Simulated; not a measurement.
# CO2: field gradients as cell or settings change, part 3 of 4

More tests of how the quadrupolar parameters of CO2 respond to changes of cell, atoms or settings. The cell is a structure deposited in the COD. Its positions were relaxed in an earlier run. Planned: a check of chi_scale; equal xy, yz and zx shear strains of +1 %; atom 10 (O) moved by 0.15 Å; all 8 O of one site replaced by S, ions relaxed.

DFT, PBE, plane-wave PAW, default files, scalar-relativistic, frozen cores, as far as a step names no other. The steps go on from the part before.

### Step 4. Atom 10 (O) moved by 0.15 Å

The input, input.yaml:

```yaml
crystal:
  lattice:
    - [5.62, 0.0, 0.0]
    - [0.0, 5.62, 0.0]
    - [0.0, 0.0, 5.62]
  atoms:
    - { symbol: C, position: [0.0, 0.0, 0.0] }
    - { symbol: C, position: [0.5, 0.0, 0.5] }
    - { symbol: C, position: [0.5, 0.5, 0.0] }
    - { symbol: C, position: [0.0, 0.5, 0.5] }
    - { symbol: O, position: [0.1200165072, 0.1200165072, 0.1200165072] }
    - { symbol: O, position: [0.3799834928, 0.8799834928, 0.6200165072] }
    - { symbol: O, position: [0.6200165072, 0.3799834928, 0.8799834928] }
    - { symbol: O, position: [0.8799834928, 0.6200165072, 0.3799834928] }
    - { symbol: O, position: [0.8799834928, 0.8799834928, 0.8799834928] }
    - { symbol: O, position: [0.6200165072, 0.1200165072, 0.4066738842] }
    - { symbol: O, position: [0.3799834928, 0.6200165072, 0.1200165072] }
    - { symbol: O, position: [0.1200165072, 0.3799834928, 0.6200165072] }
kpoints:
  mp_grid: { grid: [4, 4, 4] }
scf:
  occupations: { method: fermi_dirac, width: 0.02 }
hamiltonian:
  xc: pbe
  pseudopotentials: { kind: paw, frozen_core: stored }
output:
  forces: true
  stress: true
  populations: true
  efg: { quadrupole_moments_barn: { O: -0.02558 } }
```

Run with:

```console
$ dft run input.yaml --threads 1 --pin off --max-ram 3072MiB --backend cpu --events-out ev --progress --plain --runs-dir out
```

The log of the run:

```text
Warning: RAYON_NUM_THREADS=1 ignored (pool sized by the plan → 1); use --threads N
Engine: dft, x86_64-unknown-linux-gnu
Pseudopotentials: kind: paw
Pseudopotential: C, paw, valence charge 4, recommended cutoff 420 eV (normal), C.paw
Pseudopotential: O, paw, valence charge 6, recommended cutoff 420 eV (normal), O.paw
Functional definition: PBE
  parameter kappa = 0.804
  parameter beta = 0.06672455060314922
  exchange = pbe_x(kappa = kappa, mu = beta*pi^2/3)
  correlation = pbe_c(beta = beta)
Crystal: 12 atoms, lattice volume = 177.504 Å³
Basis set: ecut = 420 eV, 3431 PW (Γ), exchange–correlation on 80×80×80 points (8 copies of the dense FFT grid, shifted against one another)
Bands: 44, of which v1, the nominal top of the filled ones, is band 32 counted from 1 (31 counted from 0)
Symmetry: 1 space group operations
Space group: P1 (ITA 1), of the structure as read, at distance tolerance 5.6e-5 Å
k-points: 36 of 64 (time reversal used)
Non-local potential: C, projectors of the file, l = 0: 2, l = 1: 2, l = 2: 1
Non-local potential: O, projectors of the file, l = 0: 2, l = 1: 2, l = 2: 1
PAW form: soft (Blöchl's): semilocal exchange-correlation on the pseudo side does not see the compensation charge
PAW one-centre angular grid: C, 110 points (default); XC on 64 Gauss nodes
PAW one-centre angular grid: O, 110 points (default); XC on 64 Gauss nodes
Initial density: superposition of atomic densities (neutral atoms: chi_scale 0, normalization atom), corrected by the library's trained network
Initial wavefunctions: pseudopotential atomic-orbital guess
Functional: x = pbe(κ = 0.804, μ = 0.2195149727645171), c = pbe(β = 0.06672455060314922)
SCF iter   1: F=—  HF=-5539.185417 eV  |F-HF|=—  |Δ(HF+E_count)|=         —  Δρ=5.64e-3  dr2=3.29e-2  ethr=1.77e-3  ⟨swp⟩=6.9  Hψ=6978  notcnv=0  defer=8
preconditioner: auto → Resta (q_TF=auto, 2.302 Å⁻¹)  ε∞=2.9  [insulator: Δε(μ)=6.772 eV  Ē_g=16.150 eV  σ=0.020 eV  W_gap=1.00  n_scr=32 (ndim 8)  ℏωp=22.3 eV  f_vac=0.179  D(μ)=0.00/eV (n_scr^D=0)  ε∞_Penn≈2.9]
SCF iter   2: F=—  HF=-5539.187361 eV  |F-HF|=—  |Δ(HF+E_count)|=   1.94e-3  Δρ=2.34e-3  dr2=3.64e-3  ethr=5.15e-5  ⟨swp⟩=2.2  Hψ=3145  notcnv=0  defer=152
SCF iter   3: F=—  HF=-5539.188699 eV  |F-HF|=—  |Δ(HF+E_count)|=   1.34e-3  Δρ=1.12e-3  dr2=9.09e-4  ethr=5.69e-6  ⟨swp⟩=3.0  Hψ=2715  notcnv=0  defer=152
SCF iter   4: F=—  HF=-5539.189620 eV  |F-HF|=—  |Δ(HF+E_count)|=   9.21e-4  Δρ=6.38e-4  dr2=4.35e-4  ethr=1.42e-6  ⟨swp⟩=2.1  Hψ=2584  notcnv=0  defer=152
SCF iter   5: F=—  HF=-5539.189732 eV  |F-HF|=—  |Δ(HF+E_count)|=   1.12e-4  Δρ=1.16e-4  dr2=2.88e-5  ethr=6.80e-7  ⟨swp⟩=2.3  Hψ=2581  notcnv=0  defer=152
SCF iter   6: F=—  HF=-5539.189760 eV  |F-HF|=—  |Δ(HF+E_count)|=   2.83e-5  Δρ=4.34e-5  dr2=3.91e-6  ethr=4.50e-8  ⟨swp⟩=2.6  Hψ=2509  notcnv=0  defer=152
SCF iter   7: F=—  HF=-5539.189762 eV  |F-HF|=—  |Δ(HF+E_count)|=   2.52e-6  Δρ=2.37e-5  dr2=8.29e-7  ethr=6.11e-9  ⟨swp⟩=2.0  Hψ=2583  notcnv=0  defer=152
SCF iter   8: F=-5539.189763 eV  HF=-5539.189763 eV  |F-HF|=6.25e-8  |Δ(HF+E_count)|=   2.68e-7  Δρ=8.88e-6  dr2=9.77e-8  ethr=1.56e-10  ⟨swp⟩=9.5  Hψ=7611  notcnv=0
SCF 1 converged in 8 iterations: F = -5539.189763 eV  dr2 = 9.77e-8
SCF converged after 8 iterations
Free energy (F): -5539.189763 eV
Harris-Foulkes:  -5539.189763 eV  (|F-HF|=6.25e-8)
Internal energy: -5539.189763 eV  (E = F + TS)
E sigma→0 (E₀):  -5539.189763 eV
Fermi energy:    1.277290 eV
--- Per-component energies (eV) ---
  E_band       = -599.955317
  E_kinetic    = 1746.639437
  E_local      = -4847.485566  (includes V_loc(G=0)·N_el)
  E_nonlocal   = 502.253400
  E_hartree    = 1642.356388
  E_xc         = -766.795316
  E_vxc        = -969.109106  (∫ρ·V_xc dr)
  E_paw        = -1665.034645  (= ΣΔE_a)
  E_vpaw       = -316.981996  (= ΣTr[D̂ρ^β])
  E_aug_tail   = 0.019780  (compensation charges beyond the density's cutoff)
  E_ewald      = -2151.143241
  E_smearing   = -0.000000  (= −TS)
  E_closure    = -0.000000  (closes the sum)
  Σ components = -5539.189763   (vs F -5539.189763, Δ=0.00e0)
--- Forces (eV/Å), atoms counted from 1 ---
  atom   1  C      0.00732905    -0.03792849    -0.05677540
  atom   2  C     -5.47644941    -5.47715751     5.26131685
  atom   3  C     -0.00504875     0.02873644    -0.02966532
  atom   4  C      0.04404342     0.01669106     0.03056658
  atom   5  O      0.02779415     0.02923367     0.04354424
  atom   6  O     -0.62729014    -0.62719128     0.07304912
  atom   7  O      0.01523879    -0.02682870     0.02810444
  atom   8  O     -0.02883723     0.01393412    -0.02503371
  atom   9  O     -0.01275944     0.00743260     0.02437171
  atom  10  O      6.07164536     6.06884509    -5.36574841
  atom  11  O     -0.00728575     0.01213981     0.02229179
  atom  12  O     -0.00837313    -0.00783889    -0.00601601
  max |Σ_I F_I| component: 6.79e-5 eV/Å
--- Stress (GPa, compression-positive) ---
        5.376232       4.076016      -3.276600
        4.076016       5.420288      -3.202477
       -3.276607      -3.202484       3.894280
  P = ⅓ Tr σ = 4.8969 GPa (48.969 kbar)
--- PAW observables at the nuclei: V_zz in 10²¹ V/m², potentials from the cell's mean, atoms counted from 1 ---
  atom   1  C  V_zz =    -2.630493   η = 0.0035   by run symmetry: allowed
            electrostatic potential = -404.498312 V   contact ρ = none
  atom   2  C  V_zz =    -2.637500   η = 0.0030   by run symmetry: allowed
            electrostatic potential = -405.213060 V   contact ρ = none
  atom   3  C  V_zz =    -2.633872   η = 0.0035   by run symmetry: allowed
            electrostatic potential = -404.507072 V   contact ρ = none
  atom   4  C  V_zz =    -2.631625   η = 0.0026   by run symmetry: allowed
            electrostatic potential = -404.522977 V   contact ρ = none
  atom   5  O  V_zz =    +7.541571   η = 0.0075   by run symmetry: allowed   C_q = -4.6646 MHz
            electrostatic potential = -613.706033 V   contact ρ = none
  atom   6  O  V_zz =    +8.750361   η = 0.0146   by run symmetry: allowed   C_q = -5.4123 MHz
            electrostatic potential = -614.170848 V   contact ρ = none
  atom   7  O  V_zz =    +7.487254   η = 0.0096   by run symmetry: allowed   C_q = -4.6310 MHz
            electrostatic potential = -613.720299 V   contact ρ = none
  atom   8  O  V_zz =    +7.543345   η = 0.0033   by run symmetry: allowed   C_q = -4.6657 MHz
            electrostatic potential = -613.734569 V   contact ρ = none
  atom   9  O  V_zz =    +7.488030   η = 0.0056   by run symmetry: allowed   C_q = -4.6315 MHz
            electrostatic potential = -613.721152 V   contact ρ = none
  atom  10  O  V_zz =    +3.181039   η = 0.0971   by run symmetry: allowed   C_q = -1.9675 MHz
            electrostatic potential = -613.858237 V   contact ρ = none
  atom  11  O  V_zz =    +7.501338   η = 0.0059   by run symmetry: allowed   C_q = -4.6397 MHz
            electrostatic potential = -613.723540 V   contact ρ = none
  atom  12  O  V_zz =    +7.501471   η = 0.0074   by run symmetry: allowed   C_q = -4.6398 MHz
            electrostatic potential = -613.746159 V   contact ρ = none
--- Band table (eV; the first three rows and the last of 36) ---
  k-point 0: bands = ["-23.4189", "-22.5983", "-22.4526", "-22.4358", "-21.5423", "-21.5412", "-21.5268", "-21.4829", "-7.4264", "-7.4147", "-7.3076", "-7.1875", "-6.9513", "-6.9371", "-6.7671", "-6.2900", "-6.2712", "-6.0179", "-6.0038", "-5.9949", "-5.9327", "-5.5883", "-5.5778", "-5.4950", "-2.8994", "-2.8733", "-2.8438", "-2.3603", "-2.3377", "-2.3171", "-2.1485", "-2.1440", "4.6665", "5.8614", "5.9616", "5.9752", "6.2648", "6.3055", "6.6930", "7.0207", "7.1595", "8.6800", "8.7095", "9.2166"]
  k-point 1: bands = ["-23.4173", "-22.5828", "-22.4557", "-22.4519", "-21.5529", "-21.5277", "-21.5221", "-21.4891", "-7.4837", "-7.4735", "-7.3935", "-7.2512", "-6.8011", "-6.7543", "-6.6200", "-6.2988", "-6.2795", "-6.0811", "-6.0283", "-5.9930", "-5.8946", "-5.7120", "-5.6477", "-5.5711", "-2.8033", "-2.7707", "-2.7468", "-2.3872", "-2.3622", "-2.2945", "-2.2381", "-2.1620", "5.0546", "5.8421", "5.9598", "6.0602", "6.1896", "6.2995", "6.5905", "6.9305", "7.0755", "7.8486", "8.9981", "9.3378"]
  k-point 2: bands = ["-23.4156", "-22.5602", "-22.4817", "-22.4520", "-21.5568", "-21.5197", "-21.5140", "-21.4994", "-7.5222", "-7.5077", "-7.4711", "-7.2957", "-6.6388", "-6.5150", "-6.4543", "-6.3969", "-6.3269", "-6.0903", "-6.0581", "-6.0181", "-5.8913", "-5.7858", "-5.7394", "-5.6819", "-2.6941", "-2.6255", "-2.5216", "-2.4836", "-2.4627", "-2.3781", "-2.2506", "-2.1867", "5.7771", "5.9357", "6.0307", "6.0744", "6.2605", "6.2620", "6.3025", "6.4887", "6.9507", "7.1271", "9.3520", "9.7439"]
  k-point 35: bands = ["-23.4127", "-22.5069", "-22.5014", "-22.4806", "-21.5353", "-21.5324", "-21.5265", "-21.5065", "-7.3806", "-7.3786", "-7.3594", "-7.2157", "-7.0134", "-7.0081", "-6.8652", "-6.8009", "-6.0124", "-5.9984", "-5.7313", "-5.7256", "-5.7128", "-5.7071", "-5.6792", "-5.6631", "-2.4946", "-2.4911", "-2.4889", "-2.4821", "-2.4643", "-2.4617", "-2.4026", "-2.3911", "5.7940", "5.7996", "5.9751", "6.0595", "6.6846", "6.6907", "6.8826", "7.1599", "7.5027", "7.5191", "7.5490", "8.3249"]
--- Löwdin populations: 12 sites ---
  site symbol       q [e]
     0      C      3.2219
     1      C      3.2039
     2      C      3.2225
     3      C      3.2218
     4      O      6.2765
     5      O      6.3180
     6      O      6.2746
     7      O      6.2766
     8      O      6.2726
     9      O      6.2300
    10      O      6.2742
    11      O      6.2735
  spilling = 0.014592 (of n_electrons = 64.000000)
```

Wall time 19 s (1 thread of Intel Xeon Platinum 8488C (Sapphire Rapids), shared host); peak memory 0.52 GiB.

At the end: gap on the mesh 6.81 eV, largest force 10.124 eV/Å, pressure 4.9 GPa.

Beside the values of step 1 (V_zz in 10²¹ V/m²):

```csv
site,atoms,"V_zz, PBE, rigid cores","V_zz, moved","η, PBE, rigid cores","η, moved"
C,1,-2.63,-2.63,0.00,0.00
C,2,-2.63,-2.64,0.00,0.00
C,3,-2.63,-2.63,0.00,0.00
C,4,-2.63,-2.63,0.00,0.00
O,5,7.51,7.54,0.00,0.01
O,6,7.51,8.75,0.00,0.01
O,7,7.51,7.49,0.00,0.01
O,8,7.51,7.54,0.00,0.00
O,9,7.51,7.49,0.00,0.01
O,10,7.51,3.18,0.00,0.10
O,11,7.51,7.50,0.00,0.01
O,12,7.51,7.50,0.00,0.01
```

The sizes of the gradients above 0.15 moved by 0.3 % in the median, 58 % at the site that moves most (small gradients counted from 0.15; O, 7.51 to 3.18). With rigid cores the core electrons don't respond to the crystal's field.

[end of part 3 of 4]
